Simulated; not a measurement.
Runs of the program on BaTiO3. The typed cell holds 10 atoms: a = 3.964 Å, b = 5.669 Å, c = 5.729 Å, α = 93.55°, β = 92.29°, γ = 91.36°.

```csv
task,level,U,cell,k mesh,points for each segment of the path,hubbard projectors,double counting,gap on the mesh (eV),pressure (GPa),relaxed volume (Å³/atom),largest force (eV/Å)
band structure,LDA+U,Ti d U = 1 eV,as given,7 × 5 × 5,10,ortho-atomic (the default),fll (the default),(a),-7.9,-,0.25
relaxation of cell and atoms,BLYP,-,relaxed,7 × 5 × 5,-,-,-,2.63,0.0,(b),-
single point,PBE,-,as given,4 × 3 × 3,-,-,-,1.56,2.9,-,(c)
relaxation of cell and atoms,PBEsol,-,relaxed,7 × 5 × 5,-,-,-,2.32,0.0,12.69,-
```

Alike in all rows: potentials or basis built-in PAW; no spin polarisation; cutoff (eV) 420; smearing fermi-dirac 0.05 eV.

Question: Estimate the missing entries.

Answer: (a) 1.64; (b) 14.14; (c) 0.26.

Caveats: spin-orbit coupling is left out, which moves the levels of the heavy elements; the PAW data sets come from PBE, with cores solved anew for the run's functional, which leaves a small shift of forces and pressure (some runs); odd divisions of the mesh miss points on the zone boundary, where band edges often lie, so the gap on the mesh can be too wide (some runs); the plane-wave basis is chosen anew once the cell has moved, so the energies of steps on either side of that aren't comparable (some runs); the k mesh misses the band edges, so the gap on the mesh is wider than the one along the path (some runs); the volume moved by +10 % from the deposited cell, more than functionals usually miss (some runs).

A k mesh can miss the band edges, and the runs leave out spin-orbit coupling on Ba.

Wall times with 10 atoms in the input: PBE single point, 3 s; LDA+U band structure, 40 s; PBEsol cell relaxation, 4.2 min; BLYP cell relaxation, 5.8 min. They ran on 4 threads of Intel Xeon Platinum 8259CL (Skylake/Cascade Lake). Launch command: `dft run input.yaml --threads 4 --pin off --max-ram 11264MiB --backend cpu --events-out ev --progress --plain --runs-dir out`. Each time covers all that its run computed. The hosts were shared, and the program was a development build.
